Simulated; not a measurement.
# C₄H₆F₂O: single points with varied inputs

How do the results and run time of C₄H₆F₂O respond when the settings are drawn wide?

The runs use an electronic-structure code, Gaussian basis; the settings change from run to run.

### 1 The geometry

An earlier PBE0-D4 in a triple-zeta def2 set relaxation fixed the geometry.

SMILES `F[C@H]1COC[C@@H]1F`, 13 atoms, charge 0, spin multiplicity 1.

Atoms are counted from 1 here; the program's logs count them from 0.

Bond lengths: F1–C2 1.384 Å, C2–C3 1.510 Å, C2–C6 1.521 Å, C2–H8 1.091 Å, C3–O4 1.417 Å, C3–H9 1.096 Å, C3–H10 1.093 Å, O4–C5 1.417 Å, C5–C6 1.510 Å, C5–H11 1.093 Å, C5–H12 1.096 Å, C6–F7 1.384 Å, C6–H13 1.091 Å. Angles: F1–C2–C3 110.5°, F1–C2–C6 107.9°, F1–C2–H8 108.7°, C3–C2–C6 101.8°, C3–C2–H8 114.5°, C6–C2–H8 113.1°, C2–C3–O4 106.6°, C2–C3–H9 109.9°, C2–C3–H10 111.2°, O4–C3–H9 110.1°, O4–C3–H10 109.8°, H9–C3–H10 109.2°, C3–O4–C5 109.9°, O4–C5–C6 106.7°, O4–C5–H11 109.8°, O4–C5–H12 110.1°, C6–C5–H11 111.2°, C6–C5–H12 109.9° and more.

As a file:

```
F    -0.28913   -1.73035    0.94818
C     0.00043   -0.37722    0.98687
C     1.31083   -0.09538    0.29075
O     1.01811    0.03054   -1.09024
C    -0.38343    0.12102   -1.28072
C    -0.99269    0.33826    0.08417
F    -0.97570    1.68223    0.41551
H    -0.04290   -0.03982    2.02366
H     1.74150    0.83860    0.67078
H     2.02400   -0.90855    0.44532
H    -0.61292    0.95117   -1.95301
H    -0.76479   -0.81054   -1.71540
H    -2.01272   -0.03486    0.18891
```

### 2 B2PLYP/6-31++G**

Set apart from the defaults: high accuracy.

in.yaml reads:

```yaml
crystal:
  periodic: [false, false, false]
  atoms:
    - {symbol: F, position_ang: [-0.289126, -1.730353, 0.948177]}
    - {symbol: C, position_ang: [0.000428, -0.377223, 0.986873]}
    - {symbol: C, position_ang: [1.310834, -0.095383, 0.290751]}
    - {symbol: O, position_ang: [1.018108, 0.030544, -1.090237]}
    - {symbol: C, position_ang: [-0.383426, 0.121025, -1.280724]}
    - {symbol: C, position_ang: [-0.992687, 0.338257, 0.084167]}
    - {symbol: F, position_ang: [-0.975704, 1.682226, 0.415511]}
    - {symbol: H, position_ang: [-0.042898, -0.039824, 2.023665]}
    - {symbol: H, position_ang: [1.741501, 0.838603, 0.670782]}
    - {symbol: H, position_ang: [2.024001, -0.908551, 0.445323]}
    - {symbol: H, position_ang: [-0.612919, 0.951168, -1.953008]}
    - {symbol: H, position_ang: [-0.764792, -0.810535, -1.715396]}
    - {symbol: H, position_ang: [-2.012717, -0.034856, 0.188914]}
basis:
  gaussian: {orbitals: "6-31++G**"}
hamiltonian: {xc: {name: B2PLYP}}
accuracy: high
output: {forces: true}
```

Started as:

```sh
$ dft run in.yaml --threads 4 --pin off --events-out ev --progress --plain --max-ram 11315MiB
```

Standard output:

```text
Functional definition: B2PLYP
  name "B2PLYP"
  cite "Grimme, J. Chem. Phys. 124, 034108 (2006) doi:10.1063/1.2148954"
  cite "Becke, Phys. Rev. A 38, 3098 (1988) doi:10.1103/PhysRevA.38.3098"
  cite "Lee, Yang & Parr, Phys. Rev. B 37, 785 (1988) doi:10.1103/PhysRevB.37.785"
  parameter a = 0.53
  parameter c = 0.27
  exchange = (1 - a)*b88_x + a*exact_x
  correlation = (1 - c)*lyp_c + c*(mp2_os + mp2_ss)
3720 factors; integrals over basis functions are off by at most 3.6e-9 eV
mean field evaluation 1: about -11701.5865 eV, gradient 4.6e1 eV
mean field evaluation 2: about -11701.9869 eV, gradient 4.6e1 eV
mean field evaluation 4: about -11706.3524 eV, gradient 6.0e0 eV
mean field evaluation 8: about -11706.4264 eV, gradient 4.3e-1 eV
mean field evaluation 16: about -11706.4267 eV, gradient 8.6e-5 eV
mean field -11706.42671519 eV, -430.2032468822 hartree, gradient 8.1e-8 eV, S^2 0.000000; 0 other end points of the search recorded, 0 dependent functions left out
7 core orbitals not correlated: weight in the atoms' cores, before any rotation towards them, 1.000 or more for the frozen orbitals, at most 0.000 for the correlated occupied ones
reference -11706.42674791 eV, -430.2032480847 hartree; 21, 21 occupied and 141, 141 virtual orbitals, 3720 factors
second order -35.86613405 eV of doubles, -0.00000000 eV of singles
the calculation of the forces begins
Total energy: -11716.11060410 eV, -430.5591232358 hartree
Atom 0 at    -0.289126    -1.730353     0.948177 Å, force    -0.158625    -0.742892    -0.019011 eV/Å
Atom 1 at     0.000428    -0.377223     0.986873 Å, force     0.067658     0.704050     0.314674 eV/Å
Atom 2 at     1.310834    -0.095383     0.290751 Å, force     0.442317    -0.054736     0.468099 eV/Å
Atom 3 at     1.018108     0.030544    -1.090237 Å, force     0.380652     0.012149    -0.408743 eV/Å
Atom 4 at    -0.383426     0.121025    -1.280724 Å, force    -0.499807     0.053635    -0.406282 eV/Å
Atom 5 at    -0.992687     0.338257     0.084167 Å, force    -0.296490    -0.711931    -0.069005 eV/Å
Atom 6 at    -0.975704     1.682226     0.415511 Å, force     0.007067     0.737911     0.181739 eV/Å
Atom 7 at    -0.042898    -0.039824     2.023665 Å, force     0.005201    -0.040322    -0.012852 eV/Å
Atom 8 at     1.741501     0.838603     0.670782 Å, force    -0.007560    -0.009563    -0.021497 eV/Å
Atom 9 at     2.024001    -0.908551     0.445323 Å, force    -0.000729     0.020859    -0.026919 eV/Å
Atom 10 at    -0.612919     0.951168    -1.953008 Å, force     0.027348    -0.020002    -0.001980 eV/Å
Atom 11 at    -0.764792    -0.810535    -1.715396 Å, force     0.021843     0.009957     0.006494 eV/Å
Atom 12 at    -2.012717    -0.034856     0.188914 Å, force     0.011124     0.040884    -0.004717 eV/Å
Dipole moment:    -0.136593    -0.004250     0.146669 e Å
```

Wall time 30 s (4 threads of Intel Xeon Platinum 8259CL at 2.50GHz, shared host); peak memory 1.1 GiB.

Largest force 0.774 eV/Å, dipole 0.96 D.

### 3 PBE/def2-mTZVPP

This run has a point charge of 1.00 e beside it.

in.yaml: that of step 2 with these lines changed.

```diff
@@ -17,5 +17,3 @@
 basis:
-  gaussian: {orbitals: "6-31++G**"}
-hamiltonian: {xc: {name: B2PLYP}}
-accuracy: high
-output: {forces: true}
+  gaussian: {orbitals: def2-mTZVPP, point_charges: [{charge: 1.00, position_ang: [4.911, -0.099, -0.099]}]}
+hamiltonian: {xc: {name: PBE}}
```

Launched as before.

Standard output:

```text
Functional definition: PBE
  name "PBE"
  cite "Perdew, Burke & Ernzerhof, Phys. Rev. Lett. 77, 3865 (1996) doi:10.1103/PhysRevLett.77.3865"
  parent pbe
  parameter kappa = 0.804
  parameter beta = 0.06672455060314922
  exchange = pbe_x(kappa = kappa, mu = beta*pi^2/3)
  correlation = pbe_c(beta = beta)
1539 factors; their error is unknown
mean field evaluation 1: about -11708.3320 eV, gradient 6.6e1 eV
mean field evaluation 2: about -11692.9936 eV, gradient 1.1e2 eV
mean field evaluation 4: about -11717.6391 eV, gradient 8.5e0 eV
mean field evaluation 8: about -11717.7600 eV, gradient 1.3e-1 eV
mean field evaluation 16: about -11717.7129 eV, gradient 3.9e-4 eV
mean field -11717.71287651 eV, -430.6180056609 hartree, gradient 5.3e-5 eV, S^2 0.000000; 0 other end points of the search recorded, 0 dependent functions left out
reference -11717.71290833 eV, -430.6180068299 hartree; 28, 28 occupied and 150, 150 virtual orbitals, 1539 factors
Total energy: -11717.71290833 eV, -430.6180068299 hartree
```

Wall time 1.6 s (4 threads of Intel Xeon Platinum 8259CL at 2.50GHz, shared host).

### 4 r2SCAN50/aug-pcseg-2

Options: unrestricted orbitals, relativity set to scalar.

in.yaml: that of step 3 with these lines changed.

```diff
@@ -17,3 +17,5 @@
 basis:
-  gaussian: {orbitals: def2-mTZVPP, point_charges: [{charge: 1.00, position_ang: [4.911, -0.099, -0.099]}]}
-hamiltonian: {xc: {name: PBE}}
+  gaussian: {orbitals: aug-pcseg-2}
+magnetization: {spin_polarized: true, initial_magnetization: 0}
+hamiltonian: {xc: {name: r2SCAN50}, pseudopotentials: {relativity: scalar}}
+output: {forces: true}
```

Same command.

Standard output:

```text
Functional definition: r2SCAN50
  name "r2SCAN50"
  cite "Bursch, Neugebauer, Ehlert & Grimme, J. Chem. Phys. 156, 134105 (2022) doi:10.1063/5.0086040"
  cite "Furness, Kaplan, Ning, Perdew & Sun, J. Phys. Chem. Lett. 11, 8208 (2020) doi:10.1021/acs.jpclett.0c02405"
  cite "Furness, Kaplan, Ning, Perdew & Sun, J. Phys. Chem. Lett. 11, 9248 (2020) doi:10.1021/acs.jpclett.0c03077"
  parent r2scan
  parameter a = 0.5
  parameter k0 = 0.174
  parameter k1 = 0.065
  parameter a1 = 4.9479
  exchange = (1 - a)*r2scan_x(k0 = k0, k1 = k1, a1 = a1) + a*exact_x
  correlation = r2scan_c
1981 factors; their error is unknown
mean field evaluation 1: about -11725.4609 eV, gradient 3.2e1 eV
mean field evaluation 2: about -11727.0212 eV, gradient 2.6e1 eV
mean field evaluation 4: about -11729.5615 eV, gradient 1.7e0 eV
mean field evaluation 8: about -11729.5751 eV, gradient 3.7e-2 eV
mean field evaluation 16: about -11729.6283 eV, gradient 5.5e-4 eV
mean field -11729.62831358 eV, -431.0558898964 hartree, gradient 5.4e-5 eV, S^2 0.000000; 0 other end points of the search recorded, 0 dependent functions left out
the calculation of the forces begins
reference -11729.62832921 eV, -431.0558904710 hartree; 28, 28 occupied and 432, 432 virtual orbitals, 1981 factors
Total energy: -11729.62832921 eV, -431.0558904710 hartree
Relativity: scalar
Atom 0 at    -0.289126    -1.730353     0.948177 Å, force     0.149639     0.738915    -0.027801 eV/Å
Atom 1 at     0.000428    -0.377223     0.986873 Å, force    -0.108288    -0.181623    -0.003842 eV/Å
Atom 2 at     1.310834    -0.095383     0.290751 Å, force     0.049851    -0.019829    -0.130560 eV/Å
Atom 3 at     1.018108     0.030544    -1.090237 Å, force    -0.489387    -0.015569     0.525429 eV/Å
Atom 4 at    -0.383426     0.121025    -1.280724 Å, force     0.126032     0.025527    -0.058372 eV/Å
Atom 5 at    -0.992687     0.338257     0.084167 Å, force     0.005920     0.178033     0.113760 eV/Å
Atom 6 at    -0.975704     1.682226     0.415511 Å, force     0.040082    -0.732404    -0.175863 eV/Å
Atom 7 at    -0.042898    -0.039824     2.023665 Å, force     0.022095    -0.150266    -0.383062 eV/Å
Atom 8 at     1.741501     0.838603     0.670782 Å, force    -0.180330    -0.327671    -0.166279 eV/Å
Atom 9 at     2.024001    -0.908551     0.445323 Å, force    -0.263607     0.284637    -0.076532 eV/Å
Atom 10 at    -0.612919     0.951168    -1.953008 Å, force     0.103626    -0.290347     0.247589 eV/Å
Atom 11 at    -0.764792    -0.810535    -1.715396 Å, force     0.168774     0.326941     0.179436 eV/Å
Atom 12 at    -2.012717    -0.034856     0.188914 Å, force     0.375592     0.163654    -0.043904 eV/Å
Dipole moment:    -0.118862    -0.003660     0.127628 e Å
```

Run time: 36 s. Hardware: 4 threads of Intel Xeon Platinum 8259CL at 2.50GHz, shared host; peak memory 3 GiB.

Largest force 0.754 eV/Å, dipole 0.84 D, ⟨S²⟩ 0.000.

### 5 SPW92/def2-TZVPD

This run has high accuracy.

in.yaml: that of step 4 with these lines changed.

```diff
@@ -17,5 +17,5 @@
 basis:
-  gaussian: {orbitals: aug-pcseg-2}
-magnetization: {spin_polarized: true, initial_magnetization: 0}
-hamiltonian: {xc: {name: r2SCAN50}, pseudopotentials: {relativity: scalar}}
+  gaussian: {orbitals: def2-TZVPD}
+hamiltonian: {xc: {name: SPW92}}
+accuracy: high
 output: {forces: true}
```

Same command.

Standard output:

```text
Functional definition: SPW92
  name "SPW92"
  cite "Dirac, Proc. Camb. Phil. Soc. 26, 376 (1930) doi:10.1017/S0305004100016108"
  cite "Slater, Phys. Rev. 81, 385 (1951) doi:10.1103/PhysRev.81.385"
  cite "Perdew & Wang, Phys. Rev. B 45, 13244 (1992) doi:10.1103/PhysRevB.45.13244"
  exchange = slater_x
  correlation = pw_c
5308 factors; integrals over basis functions are off by at most 3.8e-9 eV
mean field evaluation 1: about -11632.1489 eV, gradient 7.0e1 eV
mean field evaluation 2: about -11612.7898 eV, gradient 1.2e2 eV
mean field evaluation 4: about -11642.6424 eV, gradient 1.1e1 eV
mean field evaluation 8: about -11642.8477 eV, gradient 2.3e-1 eV
mean field evaluation 16: about -11642.8478 eV, gradient 3.3e-5 eV
mean field -11642.84779596 eV, -427.8667646957 hartree, gradient 9.2e-8 eV, S^2 0.000000; 0 other end points of the search recorded, 0 dependent functions left out
the calculation of the forces begins
reference -11642.84780111 eV, -427.8667648853 hartree; 28, 28 occupied and 294, 294 virtual orbitals, 5308 factors
Total energy: -11642.84780111 eV, -427.8667648853 hartree
Atom 0 at    -0.289126    -1.730353     0.948177 Å, force    -0.003940     0.049686    -0.062509 eV/Å
Atom 1 at     0.000428    -0.377223     0.986873 Å, force     0.146911    -0.077572    -0.531568 eV/Å
Atom 2 at     1.310834    -0.095383     0.290751 Å, force    -0.637162    -0.031353    -0.209087 eV/Å
Atom 3 at     1.018108     0.030544    -1.090237 Å, force    -0.074694    -0.002497     0.080308 eV/Å
Atom 4 at    -0.383426     0.121025    -1.280724 Å, force     0.252873     0.017681     0.621615 eV/Å
Atom 5 at    -0.992687     0.338257     0.084167 Å, force     0.517178     0.099820    -0.181349 eV/Å
Atom 6 at    -0.975704     1.682226     0.415511 Å, force     0.064144    -0.047532    -0.002087 eV/Å
Atom 7 at    -0.042898    -0.039824     2.023665 Å, force    -0.025985     0.157077     0.358731 eV/Å
Atom 8 at     1.741501     0.838603     0.670782 Å, force     0.130213     0.325003     0.145413 eV/Å
Atom 9 at     2.024001    -0.908551     0.445323 Å, force     0.218382    -0.285596     0.068547 eV/Å
Atom 10 at    -0.612919     0.951168    -1.953008 Å, force    -0.092748     0.290124    -0.203171 eV/Å
Atom 11 at    -0.764792    -0.810535    -1.715396 Å, force    -0.144228    -0.325139    -0.130714 eV/Å
Atom 12 at    -2.012717    -0.034856     0.188914 Å, force    -0.350945    -0.169700     0.045871 eV/Å
Dipole moment:    -0.107911    -0.003330     0.115863 e Å
```

Wall time 29 s (4 threads of Intel Xeon Platinum 8259CL at 2.50GHz, shared host); peak memory 3.4 GiB.

Largest force 0.671 eV/Å, dipole 0.76 D.

### 6 revPBE0/def2-SVPD

This run has D4 dispersion, high accuracy.

in.yaml: that of step 5 with these lines changed.

```diff
@@ -17,4 +17,4 @@
 basis:
-  gaussian: {orbitals: def2-TZVPD}
-hamiltonian: {xc: {name: SPW92}}
+  gaussian: {orbitals: def2-SVPD}
+hamiltonian: {xc: {name: revPBE0}, dispersion: d4}
 accuracy: high
```

Same command.

Standard output:

```text
Functional definition: revPBE0
  name "revPBE0"
  cite "Zhang & Yang, Phys. Rev. Lett. 80, 890 (1998) doi:10.1103/PhysRevLett.80.890"
  cite "Adamo & Barone, J. Chem. Phys. 110, 6158 (1999) doi:10.1063/1.478522"
  cite "Perdew, Burke & Ernzerhof, Phys. Rev. Lett. 77, 3865 (1996) doi:10.1103/PhysRevLett.77.3865"
  parameter a = 0.25
  parameter kappa = 1.245
  parameter beta = 0.06672455060314922
  exchange = (1 - a)*pbe_x(kappa = kappa, mu = beta*pi^2/3) + a*exact_x
  correlation = pbe_c(beta = beta)
4020 factors; integrals over basis functions are off by at most 3.3e-9 eV
mean field evaluation 1: about -11708.3830 eV, gradient 4.4e1 eV
mean field evaluation 2: about -11706.9131 eV, gradient 5.3e1 eV
mean field evaluation 4: about -11712.3010 eV, gradient 2.8e0 eV
mean field evaluation 8: about -11712.5883 eV, gradient 3.2e-1 eV
mean field evaluation 16: about -11712.5885 eV, gradient 1.3e-5 eV
mean field -11712.58848427 eV, -430.4296877195 hartree, gradient 1.8e-8 eV, S^2 0.000000; 0 other end points of the search recorded, 0 dependent functions left out
the calculation of the forces begins
reference -11712.58848833 eV, -430.4296878685 hartree; 28, 28 occupied and 169, 169 virtual orbitals, 4020 factors
Total energy: -11713.22013326 eV, -430.4529003915 hartree
Atom 0 at    -0.289126    -1.730353     0.948177 Å, force    -0.037267    -0.171802     0.016413 eV/Å
Atom 1 at     0.000428    -0.377223     0.986873 Å, force    -0.015991    -0.050437     0.003748 eV/Å
Atom 2 at     1.310834    -0.095383     0.290751 Å, force     0.070104    -0.011672    -0.112985 eV/Å
Atom 3 at     1.018108     0.030544    -1.090237 Å, force     0.001705     0.000234    -0.001857 eV/Å
Atom 4 at    -0.383426     0.121025    -1.280724 Å, force     0.107322     0.017280    -0.077429 eV/Å
Atom 5 at    -0.992687     0.338257     0.084167 Å, force    -0.003954     0.049633     0.017709 eV/Å
Atom 6 at    -0.975704     1.682226     0.415511 Å, force    -0.019081     0.170005     0.044104 eV/Å
Atom 7 at    -0.042898    -0.039824     2.023665 Å, force    -0.008653     0.066063     0.220643 eV/Å
Atom 8 at     1.741501     0.838603     0.670782 Å, force     0.097562     0.184420     0.075565 eV/Å
Atom 9 at     2.024001    -0.908551     0.445323 Å, force     0.150193    -0.153342     0.032595 eV/Å
Atom 10 at    -0.612919     0.951168    -1.953008 Å, force    -0.047913     0.156880    -0.142290 eV/Å
Atom 11 at    -0.764792    -0.810535    -1.715396 Å, force    -0.076672    -0.183618    -0.098165 eV/Å
Atom 12 at    -2.012717    -0.034856     0.188914 Å, force    -0.217355    -0.073643     0.021950 eV/Å
Dipole moment:    -0.117600    -0.003629     0.126271 e Å
```

It took 14 s on 4 threads of Intel Xeon Platinum 8259CL at 2.50GHz, shared host; peak memory 1.3 GiB.

Largest force 0.231 eV/Å, dipole 0.83 D.

### 7 MP2/def2-TZVPP

Set apart from the defaults: unrestricted orbitals, a point charge of 1.00 e beside it, correlated electrons set to outside_noble_gas.

in.yaml: that of step 6 with these lines changed.

```diff
@@ -17,5 +17,5 @@
 basis:
-  gaussian: {orbitals: def2-SVPD}
-hamiltonian: {xc: {name: revPBE0}, dispersion: d4}
-accuracy: high
-output: {forces: true}
+  gaussian: {orbitals: def2-TZVPP, point_charges: [{charge: 1.00, position_ang: [5.900, -0.446, 0.121]}]}
+magnetization: {spin_polarized: true, initial_magnetization: 0}
+hamiltonian: {xc: {name: HF}}
+correlation: {method: mp2, electrons: outside_noble_gas}
```

Same command.

Standard output:

```text
Functional definition: HF
  name "HF"
  cite "Fock, Z. Phys. 61, 126 (1930) doi:10.1007/BF01340294"
  parent pbe
  exchange = exact_x
  correlation = 0
1866 factors; integrals over basis functions are off by at most 9.9e-4 eV
mean field evaluation 1: about -11666.1358 eV, gradient 2.8e1 eV
mean field evaluation 2: about -11666.1430 eV, gradient 2.8e1 eV
mean field evaluation 4: about -11669.9181 eV, gradient 3.9e0 eV
mean field evaluation 8: about -11669.9944 eV, gradient 2.3e-4 eV
mean field -11669.99443721 eV, -428.8643853610 hartree, gradient 1.4e-6 eV, S^2 0.000000; 0 other end points of the search recorded, 0 dependent functions left out
7 core orbitals not correlated: weight in the atoms' cores, before any rotation towards them, 1.000 or more for the frozen orbitals, at most 0.000 for the correlated occupied ones
reference -11669.99443721 eV, -428.8643853610 hartree; 21, 21 occupied and 273, 273 virtual orbitals, 1866 factors
second order -37.79815220 eV of doubles, -0.00000000 eV of singles
Total energy: -11707.79258941 eV, -430.2534418339 hartree
```

Run time: 9 s. Hardware: 4 threads of Intel Xeon Platinum 8259CL at 2.50GHz, shared host; peak memory 1.1 GiB.

⟨S²⟩ 0.000.

### 8 LC-wPBE/def2-SVP

Options: the search for lower states set to off.

in.yaml: that of step 7 with these lines changed.

```diff
@@ -17,5 +17,5 @@
 basis:
-  gaussian: {orbitals: def2-TZVPP, point_charges: [{charge: 1.00, position_ang: [5.900, -0.446, 0.121]}]}
-magnetization: {spin_polarized: true, initial_magnetization: 0}
-hamiltonian: {xc: {name: HF}}
-correlation: {method: mp2, electrons: outside_noble_gas}
+  gaussian: {orbitals: def2-SVP}
+hamiltonian: {xc: {name: LC-wPBE}}
+scf: {lower_state_search: off}
+output: {forces: true}
```

Same command.

Standard output:

```text
Functional definition: LC-wPBE
  name "LC-wPBE"
  cite "Vydrov & Scuseria, J. Chem. Phys. 125, 234109 (2006) doi:10.1063/1.2409292"
  cite "Heyd & Scuseria, J. Chem. Phys. 120, 7274 (2004) doi:10.1063/1.1668634"
  cite "Ernzerhof & Perdew, J. Chem. Phys. 109, 3313 (1998) doi:10.1063/1.476928"
  cite "Perdew, Burke & Ernzerhof, Phys. Rev. Lett. 77, 3865 (1996) doi:10.1103/PhysRevLett.77.3865"
  parent pbe
  parameter omega = 0.4/bohr
  exchange = pbe_x_sr(omega) + exact_x_lr(omega)
  correlation = pbe_c
these checks for a lower state are left out or cut short: stability, starts, cluster_reference, orbital_swaps, neighbouring_geometries, increment
1419 factors; their error is unknown
400 factors; integrals over basis functions are off by at most 1.3e-5 eV
mean field evaluation 1: about -11707.9039 eV, gradient 3.9e1 eV
mean field evaluation 2: about -11708.8951 eV, gradient 3.4e1 eV
mean field evaluation 4: about -11710.6867 eV, gradient 1.3e0 eV
mean field evaluation 8: about -11710.6059 eV, gradient 3.5e-1 eV
mean field evaluation 16: about -11710.6062 eV, gradient 2.0e-4 eV
mean field -11710.60618875 eV, -430.3568397026 hartree, gradient 8.4e-6 eV, S^2 0.000000; 0 other end points of the search recorded, 0 dependent functions left out
the calculation of the forces begins
reference -11710.60618876 eV, -430.3568397028 hartree; 28, 28 occupied and 100, 100 virtual orbitals, 1419 factors
Total energy: -11710.60618876 eV, -430.3568397028 hartree
Atom 0 at    -0.289126    -1.730353     0.948177 Å, force     0.061839     0.239173    -0.056472 eV/Å
Atom 1 at     0.000428    -0.377223     0.986873 Å, force    -0.116217    -0.381873    -0.346250 eV/Å
Atom 2 at     1.310834    -0.095383     0.290751 Å, force    -0.199402     0.093561    -0.373411 eV/Å
Atom 3 at     1.018108     0.030544    -1.090237 Å, force    -0.306316    -0.009822     0.328697 eV/Å
Atom 4 at    -0.383426     0.121025    -1.280724 Å, force     0.389604    -0.087906     0.169483 eV/Å
Atom 5 at    -0.992687     0.338257     0.084167 Å, force     0.341772     0.389365     0.104076 eV/Å
Atom 6 at    -0.975704     1.682226     0.415511 Å, force     0.059370    -0.234993    -0.073579 eV/Å
Atom 7 at    -0.042898    -0.039824     2.023665 Å, force    -0.025220     0.129859     0.264277 eV/Å
Atom 8 at     1.741501     0.838603     0.670782 Å, force     0.101839     0.185240     0.100081 eV/Å
Atom 9 at     2.024001    -0.908551     0.445323 Å, force     0.148580    -0.188886     0.080569 eV/Å
Atom 10 at    -0.612919     0.951168    -1.953008 Å, force    -0.096766     0.190778    -0.136016 eV/Å
Atom 11 at    -0.764792    -0.810535    -1.715396 Å, force    -0.101405    -0.185128    -0.100845 eV/Å
Atom 12 at    -2.012717    -0.034856     0.188914 Å, force    -0.257678    -0.139368     0.039390 eV/Å
Dipole moment:    -0.137857    -0.004310     0.148020 e Å
Checks for a lower state left out: stability, starts, cluster_reference, orbital_swaps, neighbouring_geometries, increment
```

Run time: 1.4 s. Hardware: 4 threads of Intel Xeon Platinum 8259CL at 2.50GHz, shared host.

Largest force 0.528 eV/Å, dipole 0.97 D.

(Continued in part 2 of 2.)
